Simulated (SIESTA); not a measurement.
TaO3 under changes of volume

One of the cells (15.839 Å³/atom); the others are scaled copies at fixed shape and fractional positions:

```
Ta O
1.0
     3.98657    0.00000    0.00000
     0.00000    3.98657    0.00000
     0.00000    0.00000    3.98657
Ta O
1 3
Direct
  0.50000 0.50000 0.50000
  0.50000 0.00000 0.50000
  0.50000 0.50000 0.00000
  0.00000 0.50000 0.50000
```

The cell comes from a database or a generator and needn't be the stable form of this composition.

```yaml
Program: SIESTA 5.4.2
Functional: PBEsol
Potentials_or_basis: PseudoDojo 0.4 standard (PBEsol files)
Basis: DZP (energy shift 0.003 Ry; two zetas on semicore shells)
Grid_cutoff: 800 Ry
Energy_shift: 0.003 Ry
k_mesh: 7 × 7 × 7
Occupations: fermi-dirac, width 0.05 eV
Spin: no spin polarisation
```

```csv
volume (Å³/atom),energy over the lowest point (meV/atom),pressure (GPa)
14.597,20.74,10.0
14.908,?,?
15.218,0.00,1.0
15.839,10.58,-6.2
16.150,25.53,-9.2
16.461,46.08,-11.9
```

Q: What does the run at 14.908 Å³/atom give?

A: Energy over the lowest point 6.04 meV/atom; pressure 5.3 GPa.

Worked out: A Birch-Murnaghan fit of order 3 (a polynomial in V^(-2/3)) to the other rows has its minimum at 15.30 Å³/atom with B0 = V·E''(V) = 192 GPa and B' = 4.7. It gives 5.98 meV/atom at 14.908 Å³/atom, against the run's 6.04, and -dE/dV = 5.3 GPa, against 5.3.

Energies are extrapolated to zero smearing.

Caveats: short orbitals over semicore shells can move pressures by several GPa; the basis of atomic orbitals isn't converged, which shifts pressures, moduli and gaps; an odd number of electrons without spin polarisation forces a metal; a magnetic or distorted state may lie lower.

Run times: 6 timed runs behind this (PBEsol single point; inputs of 4 atoms) took 65 to 80 s of wall time each (median 70 s), on one thread of Intel Xeon Platinum 8259CL (Skylake/Cascade Lake). Launch command of the longest: `siesta < TaO3.fdf > TaO3.out 2>&1`. The hosts were shared with other jobs.
